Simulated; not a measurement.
# Mg2NCl: one atom moved over a plane

The task, for Mg2NCl: map the energy of atom 4 (Cl) over a plane.

Method: DFT PBEsol, scalar-relativistic, plane waves, PAW.

## Step 1: The system as given

Symmetry: R-3m, No. 166, trigonal system. The conventional cell has a = 3.321 Å, b = 3.321 Å, c = 18.009 Å, α = 90.00°, β = 90.00°, γ = 120.00°. Mg (site symmetry 3m) is surrounded by 3 N at 2.17 Å and 3 Cl at 2.76 Å. N (site symmetry -3m) has 6 Mg at 2.17 Å as nearest neighbours. Cl (site symmetry -3m) is surrounded by 6 Mg at 2.76 Å.

Coordinates:

```xyz
4
Lattice="1.6607 0.9588 6.0030 -1.6607 0.9588 6.0030 0.0000 -1.9176 6.0030" Properties=species:S:1:pos:R:3 pbc="T T T"
Mg    0.0000    0.0000    4.0127
Mg    0.0000    0.0000   13.9963
N     0.0000    0.0000    9.0045
Cl    0.0000    0.0000    0.0000
```

It goes back to an entry of the Materials Project, which need not be the stable form.

No relaxation comes first: the listed cell is the starting point.

## Step 2: Zero of the scan

input.yaml

```yaml
crystal:
  lattice:
    - [1.6606666161, 0.9587863178, 6.002977]
    - [-1.6606666161, 0.9587863178, 6.002977]
    - [0.0, -1.9175726357, 6.002977]
  atoms:
    - { symbol: Mg, position: [0.222815, 0.222815, 0.222815] }
    - { symbol: Mg, position: [0.777185, 0.777185, 0.777185] }
    - { symbol: "N", position: [0.5, 0.5, 0.5] }
    - { symbol: Cl, position: [0.0, 0.0, 0.0] }
basis:
  ecutwfc: 420
kpoints:
  mp_grid: { grid: [9, 9, 9] }
hamiltonian:
  xc: pbesol
scf:
  occupations: { method: gaussian, width: 0.05 }
output:
  forces: true
  stress: true
  eigenvalues: true
```

The program printed, cut to the lines that bear on the results:

```text
Warning: RAYON_NUM_THREADS=1 ignored (pool sized by the plan → 1); use --threads N
[...]
Pseudopotentials: kind: paw
Pseudopotential: Mg, paw, valence charge 10, recommended cutoff 420 eV (normal), Mg.paw
Pseudopotential: N, paw, valence charge 5, recommended cutoff 420 eV (normal), N.paw
Pseudopotential: Cl, paw, valence charge 7, recommended cutoff 420 eV (normal), Cl.paw
Functional definition: PBEsol
[...]
Crystal: 4 atoms, lattice volume = 57.349 Å³
Basis set: ecut = 420 eV, 1137 PW (Γ), FFT grids on a1−a3, a2−a3, a3, exchange–correlation on 48×48×90 points (8 copies of the dense FFT grid, shifted against one another)
Bands: 20, of which v1, the nominal top of the filled ones, is band 16 counted from 1 (15 counted from 0)
Symmetry: 12 space group operations
Space group: R-3m (ITA 166), of the structure as read, at distance tolerance 3.9e-5 Å
k-points: 85 of 729
[...]
SCF iter   1: F=—  HF=-5268.250914 eV  |F-HF|=—  |Δ(HF+E_count)|=         —  Δρ=6.72e-3  dr2=2.82e-2  ethr=1.77e-3  ⟨swp⟩=6.1  Hψ=8034  notcnv=0
[...]
SCF iter   6: F=-5268.241673 eV  HF=-5268.241673 eV  |F-HF|=2.16e-10  |Δ(HF+E_count)|=   1.10e-8  Δρ=1.38e-6  dr2=4.80e-10  ethr=4.70e-11  ⟨swp⟩=2.4  Hψ=5804  notcnv=0
[...]
SCF converged after 6 iterations
Free energy (F): -5268.241673 eV
[...]
E sigma→0 (E₀):  -5268.241673 eV
Fermi energy:    8.301459 eV
[...]
--- Forces (eV/Å), atoms counted from 1 ---
  atom   1  Mg    -0.00000000     0.00000000    -0.02134377
  atom   2  Mg     0.00000000    -0.00000000     0.02134377
  atom   3  N     -0.00000000     0.00000000     0.00000000
  atom   4  Cl    -0.00000000     0.00000000    -0.00000000
[...]
--- Stress (GPa, compression-positive) ---
       -2.831610       0.000000      -0.000000
        0.000000      -2.831610      -0.000000
       -0.000000      -0.000000      -2.351328
  P = ⅓ Tr σ = -2.6715 GPa (-26.715 kbar)
--- Band table (eV; the first three rows and the last of 85) ---
  k-point 0: bands = ["-66.7420", "-66.7324", "-33.7560", "-33.6999", "-33.6577", "-33.6577", "-33.6413", "-33.6413", "-9.1944", "-5.4584", "0.9752", "4.9452", "4.9452", "6.2252", "7.2128", "7.2128", "9.3892", "12.4487", "15.5507", "15.9510"]
[...]
```

Run time: 1.7 s. Hardware: 1 thread of an x86-64 CPU, shared host; peak memory 0.42 GiB.

Reference values: F = -5268.2417 eV; pressure -2.67 GPa; largest force 0.021 eV/Å; gap on the mesh 2.18 eV.

## Step 3: Next: one atom moved over a plane

Atom 4 (Cl) is moved by p along (1.000, 0.000, 0.000) and q along (0.000, 1.000, 0.000) (Å), all else fixed; its images in the other cells move with it. Points alike by symmetry are run once.

## Step 4: p = -0.600, q = -0.600

input.yaml: that of step 2 with these lines changed.

```diff
@@ -9,3 +9,3 @@
     - { symbol: "N", position: [0.5, 0.5, 0.5] }
-    - { symbol: Cl, position: [0.0, 0.0, 0.0] }
+    - { symbol: Cl, position: [-0.284948873, 0.0763518204, 0.2085970526] }
 basis:
```

The program printed, cut to the lines that bear on the results:

```text
Warning: RAYON_NUM_THREADS=1 ignored (pool sized by the plan → 1); use --threads N
[...]
Pseudopotentials: kind: paw
Pseudopotential: Mg, paw, valence charge 10, recommended cutoff 420 eV (normal), Mg.paw
Pseudopotential: N, paw, valence charge 5, recommended cutoff 420 eV (normal), N.paw
Pseudopotential: Cl, paw, valence charge 7, recommended cutoff 420 eV (normal), Cl.paw
Functional definition: PBEsol
[...]
Crystal: 4 atoms, lattice volume = 57.349 Å³
Basis set: ecut = 420 eV, 1137 PW (Γ), FFT grids on a1−a3, a2−a3, a3, exchange–correlation on 48×48×90 points (8 copies of the dense FFT grid, shifted against one another)
Bands: 20, of which v1, the nominal top of the filled ones, is band 16 counted from 1 (15 counted from 0)
Symmetry: 1 space group operations
Space group: P1 (ITA 1), of the structure as read, at distance tolerance 3.9e-5 Å
k-points: 365 of 729 (time reversal used)
[...]
SCF iter   6: F=-5267.955145 eV  HF=-5267.955145 eV  |F-HF|=1.13e-8  |Δ(HF+E_count)|=   3.76e-7  Δρ=1.01e-5  dr2=6.92e-8  ethr=3.13e-10  ⟨swp⟩=3.0  Hψ=29842  notcnv=0
[...]
SCF converged after 6 iterations
Free energy (F): -5267.955145 eV
[...]
E sigma→0 (E₀):  -5267.955145 eV
Fermi energy:    8.265882 eV
[...]
--- Forces (eV/Å), atoms counted from 1 ---
  atom   1  Mg    -0.48132812    -0.16567120    -0.97985367
  atom   2  Mg     0.07115239    -0.17916070     0.32660607
  atom   3  N     -0.17531933    -0.18007829     0.04076176
  atom   4  Cl     0.58547713     0.52488618     0.61294006
[...]
--- Stress (GPa, compression-positive) ---
       -0.743027       0.351150       1.431127
        0.351150      -1.266655       0.128922
        1.431126       0.128921       6.382955
  P = ⅓ Tr σ = 1.4578 GPa (14.578 kbar)
--- Band table (eV; the first three rows and the last of 365) ---
  k-point 0: bands = ["-66.7265", "-66.6153", "-33.7190", "-33.6480", "-33.6404", "-33.5978", "-33.5353", "-33.5323", "-9.2923", "-5.5045", "0.8026", "4.8124", "4.9431", "6.1860", "7.1296", "7.1546", "9.3751", "12.7258", "14.7848", "15.4920"]
[...]
```

Run time: 11 s. Hardware: 1 thread of an x86-64 CPU, shared host; peak memory 0.7 GiB.

## Step 5: Point p = -0.600, q = 0.000

input.yaml: that of step 4 with these lines changed.

```diff
@@ -9,3 +9,3 @@
     - { symbol: "N", position: [0.5, 0.5, 0.5] }
-    - { symbol: Cl, position: [-0.284948873, 0.0763518204, 0.2085970526] }
+    - { symbol: Cl, position: [-0.1806503467, 0.1806503467, 0.0] }
 basis:
```

The program printed, cut to the lines that bear on the results:

```text
[...]
SCF converged after 6 iterations
Free energy (F): -5268.116420 eV
[...]
E sigma→0 (E₀):  -5268.116420 eV
Fermi energy:    8.281161 eV
[...]
--- Forces (eV/Å), atoms counted from 1 ---
  atom   1  Mg    -0.14452324    -0.14179779    -0.31132636
  atom   2  Mg    -0.14452324     0.14179779     0.31132636
  atom   3  N     -0.20156815     0.00000000     0.00000000
  atom   4  Cl     0.49061935     0.00000000     0.00000000
[...]
--- Stress (GPa, compression-positive) ---
       -1.310285       0.000000       0.000000
        0.000000      -1.982401       0.499036
        0.000000       0.499036       1.750480
  P = ⅓ Tr σ = -0.5141 GPa (-5.141 kbar)
--- Band table (eV; the first three rows and the last of 205) ---
  k-point 0: bands = ["-66.6976", "-66.6880", "-33.7088", "-33.6532", "-33.6183", "-33.6159", "-33.6021", "-33.5987", "-9.2500", "-5.4865", "0.8779", "4.8666", "4.9519", "6.1917", "7.1556", "7.1775", "9.3844", "12.5994", "15.0201", "15.6739"]
[...]
```

Wall time 5.9 s (1 thread of an x86-64 CPU, shared host); peak memory 0.56 GiB.

## Step 6: Point p = 0.000, q = -0.600

input.yaml: that of step 5 with these lines changed.

```diff
@@ -9,3 +9,3 @@
     - { symbol: "N", position: [0.5, 0.5, 0.5] }
-    - { symbol: Cl, position: [-0.1806503467, 0.1806503467, 0.0] }
+    - { symbol: Cl, position: [-0.1042985263, -0.1042985263, 0.2085970526] }
 basis:
```

The program printed, cut to the lines that bear on the results:

```text
Warning: RAYON_NUM_THREADS=1 ignored (pool sized by the plan → 1); use --threads N
[...]
Pseudopotentials: kind: paw
Pseudopotential: Mg, paw, valence charge 10, recommended cutoff 420 eV (normal), Mg.paw
Pseudopotential: N, paw, valence charge 5, recommended cutoff 420 eV (normal), N.paw
Pseudopotential: Cl, paw, valence charge 7, recommended cutoff 420 eV (normal), Cl.paw
Functional definition: PBEsol
[...]
Crystal: 4 atoms, lattice volume = 57.349 Å³
Basis set: ecut = 420 eV, 1137 PW (Γ), FFT grids on a1−a3, a2−a3, a3, exchange–correlation on 48×48×90 points (8 copies of the dense FFT grid, shifted against one another)
Bands: 20, of which v1, the nominal top of the filled ones, is band 16 counted from 1 (15 counted from 0)
Symmetry: 2 space group operations
Space group: Cm (ITA 8), of the structure as read, at distance tolerance 3.9e-5 Å
k-points: 205 of 729 (time reversal used)
[...]
SCF iter   6: F=-5268.114825 eV  HF=-5268.114825 eV  |F-HF|=1.61e-8  |Δ(HF+E_count)|=   4.54e-7  Δρ=8.67e-6  dr2=5.44e-8  ethr=3.13e-10  ⟨swp⟩=3.0  Hψ=16398  notcnv=0
[...]
SCF converged after 6 iterations
Free energy (F): -5268.114825 eV
[...]
E sigma→0 (E₀):  -5268.114825 eV
Fermi energy:    8.278270 eV
[...]
--- Forces (eV/Å), atoms counted from 1 ---
  atom   1  Mg     0.00000000    -0.01259917    -0.15082189
  atom   2  Mg     0.00000000    -0.29416330     0.48294980
  atom   3  N      0.00000000    -0.19969698    -0.02452865
  atom   4  Cl     0.00000000     0.50642139    -0.30803221
[...]
--- Stress (GPa, compression-positive) ---
       -2.137555       0.000000       0.000000
        0.000000      -1.163435      -0.620381
        0.000000      -0.620381       1.803479
  P = ⅓ Tr σ = -0.4992 GPa (-4.992 kbar)
--- Band table (eV; the first three rows and the last of 205) ---
  k-point 0: bands = ["-66.7238", "-66.6610", "-33.7217", "-33.6453", "-33.6378", "-33.6363", "-33.5776", "-33.5761", "-9.2500", "-5.4869", "0.8787", "4.8828", "4.9367", "6.1906", "7.1590", "7.1709", "9.3842", "12.6041", "15.0205", "15.6752"]
[...]
```

It took 6 s on 1 thread of an x86-64 CPU, shared host; peak memory 0.56 GiB.

## Step 7: At p = -0.600, q = -0.300

input.yaml: that of step 6 with these lines changed.

```diff
@@ -9,3 +9,3 @@
     - { symbol: "N", position: [0.5, 0.5, 0.5] }
-    - { symbol: Cl, position: [-0.1042985263, -0.1042985263, 0.2085970526] }
+    - { symbol: Cl, position: [-0.2327996099, 0.1285010836, 0.1042985263] }
 basis:
```

The program printed, cut to the lines that bear on the results:

```text
Warning: RAYON_NUM_THREADS=1 ignored (pool sized by the plan → 1); use --threads N
[...]
Pseudopotentials: kind: paw
Pseudopotential: Mg, paw, valence charge 10, recommended cutoff 420 eV (normal), Mg.paw
Pseudopotential: N, paw, valence charge 5, recommended cutoff 420 eV (normal), N.paw
Pseudopotential: Cl, paw, valence charge 7, recommended cutoff 420 eV (normal), Cl.paw
Functional definition: PBEsol
[...]
Crystal: 4 atoms, lattice volume = 57.349 Å³
Basis set: ecut = 420 eV, 1137 PW (Γ), FFT grids on a1−a3, a2−a3, a3, exchange–correlation on 48×48×90 points (8 copies of the dense FFT grid, shifted against one another)
Bands: 20, of which v1, the nominal top of the filled ones, is band 16 counted from 1 (15 counted from 0)
Symmetry: 1 space group operations
Space group: P1 (ITA 1), of the structure as read, at distance tolerance 3.9e-5 Å
k-points: 365 of 729 (time reversal used)
[...]
SCF iter   6: F=-5268.075854 eV  HF=-5268.075854 eV  |F-HF|=7.34e-9  |Δ(HF+E_count)|=   3.10e-7  Δρ=8.92e-6  dr2=5.12e-8  ethr=3.13e-10  ⟨swp⟩=3.0  Hψ=29111  notcnv=0
[...]
SCF converged after 6 iterations
Free energy (F): -5268.075854 eV
[...]
E sigma→0 (E₀):  -5268.075854 eV
Fermi energy:    8.274287 eV
[...]
--- Forces (eV/Å), atoms counted from 1 ---
  atom   1  Mg    -0.30833083    -0.19285042    -0.62965855
  atom   2  Mg    -0.02821270     0.01851618     0.17355010
  atom   3  N     -0.19483231    -0.09679891     0.03203012
  atom   4  Cl     0.53134250     0.27111709     0.42447883
[...]
--- Stress (GPa, compression-positive) ---
       -1.161223       0.452792       0.693486
        0.452792      -1.739329       0.484857
        0.693485       0.484856       2.957912
  P = ⅓ Tr σ = 0.0191 GPa (0.191 kbar)
--- Band table (eV; the first three rows and the last of 365) ---
  k-point 0: bands = ["-66.7271", "-66.6435", "-33.7222", "-33.6480", "-33.6396", "-33.6235", "-33.5609", "-33.5598", "-9.2617", "-5.4923", "0.8581", "4.8697", "4.9331", "6.1872", "7.1506", "7.1634", "9.3821", "12.6387", "14.9468", "15.6223"]
[...]
```

It took 11 s on 1 thread of an x86-64 CPU, shared host; peak memory 0.7 GiB.

## Step 8: p = -0.300, q = -0.600

input.yaml: that of step 7 with these lines changed.

```diff
@@ -9,3 +9,3 @@
     - { symbol: "N", position: [0.5, 0.5, 0.5] }
-    - { symbol: Cl, position: [-0.2327996099, 0.1285010836, 0.1042985263] }
+    - { symbol: Cl, position: [-0.1946236997, -0.0139733529, 0.2085970526] }
 basis:
```

The program printed, cut to the lines that bear on the results:

```text
[...]
SCF converged after 6 iterations
Free energy (F): -5268.078749 eV
[...]
E sigma→0 (E₀):  -5268.078749 eV
Fermi energy:    8.277599 eV
[...]
--- Forces (eV/Å), atoms counted from 1 ---
  atom   1  Mg    -0.21838049    -0.05201797    -0.35021337
  atom   2  Mg     0.06629759    -0.26428542     0.43315905
  atom   3  N     -0.09894853    -0.19666122    -0.00575394
  atom   4  Cl     0.25102004     0.51293571    -0.07701706
[...]
--- Stress (GPa, compression-positive) ---
       -1.667333       0.232778       0.532968
        0.232778      -1.217090      -0.435160
        0.532967      -0.435161       2.862186
  P = ⅓ Tr σ = -0.0074 GPa (-0.074 kbar)
--- Band table (eV; the first three rows and the last of 365) ---
  k-point 0: bands = ["-66.6950", "-66.6769", "-33.7026", "-33.6451", "-33.6160", "-33.6113", "-33.5937", "-33.5893", "-9.2617", "-5.4917", "0.8567", "4.8478", "4.9536", "6.1893", "7.1467", "7.1722", "9.3826", "12.6310", "14.9464", "15.6204"]
[...]
```

It took 10 s on 1 thread of an x86-64 CPU, shared host; peak memory 0.7 GiB.

## Step 9: p = -0.300, q = 0.000

input.yaml: that of step 8 with these lines changed.

```diff
@@ -9,3 +9,3 @@
     - { symbol: "N", position: [0.5, 0.5, 0.5] }
-    - { symbol: Cl, position: [-0.1946236997, -0.0139733529, 0.2085970526] }
+    - { symbol: Cl, position: [-0.0903251734, 0.0903251734, 0.0] }
 basis:
```

The program printed, cut to the lines that bear on the results:

```text
[...]
SCF converged after 6 iterations
Free energy (F): -5268.215690 eV
[...]
E sigma→0 (E₀):  -5268.215690 eV
Fermi energy:    8.294860 eV
[...]
--- Forces (eV/Å), atoms counted from 1 ---
  atom   1  Mg    -0.04150681    -0.03445388    -0.08679061
  atom   2  Mg    -0.04150681     0.03445388     0.08679061
  atom   3  N     -0.10503534     0.00000000     0.00000000
  atom   4  Cl     0.18805410     0.00000000     0.00000000
[...]
--- Stress (GPa, compression-positive) ---
       -2.308169       0.000000       0.000000
        0.000000      -2.632745       0.074310
        0.000000       0.074310      -1.407047
  P = ⅓ Tr σ = -2.1160 GPa (-21.160 kbar)
--- Band table (eV; the first three rows and the last of 205) ---
  k-point 0: bands = ["-66.7278", "-66.7181", "-33.7408", "-33.6850", "-33.6449", "-33.6443", "-33.6285", "-33.6275", "-9.2097", "-5.4669", "0.9490", "4.9260", "4.9463", "6.2122", "7.1946", "7.2010", "9.3885", "12.4909", "15.3573", "15.8711"]
[...]
```

Run time: 5.9 s. Hardware: 1 thread of an x86-64 CPU, shared host; peak memory 0.56 GiB.

## Step 10: At p = 0.000, q = -0.300

input.yaml: that of step 9 with these lines changed.

```diff
@@ -9,3 +9,3 @@
     - { symbol: "N", position: [0.5, 0.5, 0.5] }
-    - { symbol: Cl, position: [-0.0903251734, 0.0903251734, 0.0] }
+    - { symbol: Cl, position: [-0.0521492632, -0.0521492632, 0.1042985263] }
 basis:
```

The program printed, cut to the lines that bear on the results:

```text
[...]
SCF converged after 6 iterations
Free energy (F): -5268.215665 eV
[...]
E sigma→0 (E₀):  -5268.215665 eV
Fermi energy:    8.294625 eV
[...]
--- Forces (eV/Å), atoms counted from 1 ---
  atom   1  Mg     0.00000000    -0.00731689    -0.06614830
  atom   2  Mg     0.00000000    -0.07629577     0.10762907
  atom   3  N      0.00000000    -0.10494221    -0.00355102
  atom   4  Cl     0.00000000     0.18854694    -0.03758463
[...]
--- Stress (GPa, compression-positive) ---
       -2.642868       0.000000       0.000000
        0.000000      -2.298124      -0.084963
        0.000000      -0.084963      -1.406140
  P = ⅓ Tr σ = -2.1157 GPa (-21.157 kbar)
--- Band table (eV; the first three rows and the last of 205) ---
  k-point 0: bands = ["-66.7294", "-66.7164", "-33.7411", "-33.6846", "-33.6467", "-33.6445", "-33.6273", "-33.6267", "-9.2097", "-5.4669", "0.9491", "4.9272", "4.9451", "6.2122", "7.1951", "7.2005", "9.3885", "12.4910", "15.3573", "15.8712"]
[...]
```

It took 5.7 s on 1 thread of an x86-64 CPU, shared host; peak memory 0.56 GiB.

## Step 11: At p = -0.300, q = -0.300

input.yaml: that of step 10 with these lines changed.

```diff
@@ -9,3 +9,3 @@
     - { symbol: "N", position: [0.5, 0.5, 0.5] }
-    - { symbol: Cl, position: [-0.0521492632, -0.0521492632, 0.1042985263] }
+    - { symbol: Cl, position: [-0.1424744365, 0.0381759102, 0.1042985263] }
 basis:
```

The program printed, cut to the lines that bear on the results:

```text
Warning: RAYON_NUM_THREADS=1 ignored (pool sized by the plan → 1); use --threads N
[...]
Pseudopotentials: kind: paw
Pseudopotential: Mg, paw, valence charge 10, recommended cutoff 420 eV (normal), Mg.paw
Pseudopotential: N, paw, valence charge 5, recommended cutoff 420 eV (normal), N.paw
Pseudopotential: Cl, paw, valence charge 7, recommended cutoff 420 eV (normal), Cl.paw
Functional definition: PBEsol
[...]
Crystal: 4 atoms, lattice volume = 57.349 Å³
Basis set: ecut = 420 eV, 1137 PW (Γ), FFT grids on a1−a3, a2−a3, a3, exchange–correlation on 48×48×90 points (8 copies of the dense FFT grid, shifted against one another)
Bands: 20, of which v1, the nominal top of the filled ones, is band 16 counted from 1 (15 counted from 0)
Symmetry: 1 space group operations
Space group: P1 (ITA 1), of the structure as read, at distance tolerance 3.9e-5 Å
k-points: 365 of 729 (time reversal used)
[...]
SCF iter   6: F=-5268.185476 eV  HF=-5268.185476 eV  |F-HF|=5.66e-10  |Δ(HF+E_count)|=   1.45e-7  Δρ=6.68e-6  dr2=1.48e-8  ethr=3.13e-10  ⟨swp⟩=3.0  Hψ=28329  notcnv=0
[...]
SCF converged after 6 iterations
Free energy (F): -5268.185476 eV
[...]
E sigma→0 (E₀):  -5268.185476 eV
Fermi energy:    8.289173 eV
[...]
--- Forces (eV/Å), atoms counted from 1 ---
  atom   1  Mg    -0.12520220    -0.05415937    -0.19973799
  atom   2  Mg     0.01451387    -0.05419392     0.11674763
  atom   3  N     -0.10380295    -0.10413868     0.00678852
  atom   4  Cl     0.21447018     0.21247228     0.07604249
[...]
--- Stress (GPa, compression-positive) ---
       -2.136563       0.286904       0.207192
        0.286904      -2.176191       0.018866
        0.207192       0.018866      -0.393665
  P = ⅓ Tr σ = -1.5688 GPa (-15.688 kbar)
--- Band table (eV; the first three rows and the last of 365) ---
  k-point 0: bands = ["-66.7206", "-66.7013", "-33.7292", "-33.6713", "-33.6389", "-33.6349", "-33.6148", "-33.6126", "-9.2240", "-5.4743", "0.9242", "4.9084", "4.9458", "6.2026", "7.1799", "7.1905", "9.3874", "12.5302", "15.2177", "15.7989"]
[...]
```

It took 10 s on 1 thread of an x86-64 CPU, shared host; peak memory 0.7 GiB.

## Step 12: All points together

Energy above the undisturbed cell in eV/cell; points alike by symmetry are filled in, and a dash was not computed:

| p \ q | -0.600 | -0.300 | 0.000 | 0.300 | 0.600 |
| --- | --- | --- | --- | --- | --- |
| -0.600 | 0.287 | 0.166 | 0.125 | 0.166 | 0.287 |
| -0.300 | 0.163 | 0.056 | 0.026 | 0.056 | 0.163 |
| 0.000 | 0.127 | 0.026 | 0.000 | 0.026 | 0.127 |
| 0.300 | 0.163 | 0.056 | 0.026 | 0.056 | 0.163 |
| 0.600 | 0.287 | 0.166 | 0.125 | 0.166 | 0.287 |

Pressure in GPa:

| p \ q | -0.600 | -0.300 | 0.000 | 0.300 | 0.600 |
| --- | --- | --- | --- | --- | --- |
| -0.600 | 1.5 | 0.0 | -0.5 | 0.0 | 1.5 |
| -0.300 | 0.0 | -1.6 | -2.1 | -1.6 | 0.0 |
| 0.000 | -0.5 | -2.1 | -2.7 | -2.1 | -0.5 |
| 0.300 | 0.0 | -1.6 | -2.1 | -1.6 | 0.0 |
| 0.600 | 1.5 | 0.0 | -0.5 | 0.0 | 1.5 |

Gap on the mesh in eV:

| p \ q | -0.600 | -0.300 | 0.000 | 0.300 | 0.600 |
| --- | --- | --- | --- | --- | --- |
| -0.600 | 2.22 | 2.22 | 2.21 | 2.22 | 2.22 |
| -0.300 | 2.21 | 2.20 | 2.19 | 2.20 | 2.21 |
| 0.000 | 2.21 | 2.19 | 2.18 | 2.19 | 2.21 |
| 0.300 | 2.21 | 2.20 | 2.19 | 2.20 | 2.21 |
| 0.600 | 2.22 | 2.22 | 2.21 | 2.22 | 2.22 |

## Step 13: What came out

| quantity | value |
| --- | --- |
| highest point | 0.287 eV/cell at (p, q) = (-0.600, -0.600) |
| lowest point away from the origin | 0.026 eV/cell at (-0.300, 0.000) |

The undisturbed cell is the lowest computed point. The gap on the mesh runs from 2.18 to 2.22 eV over the map.
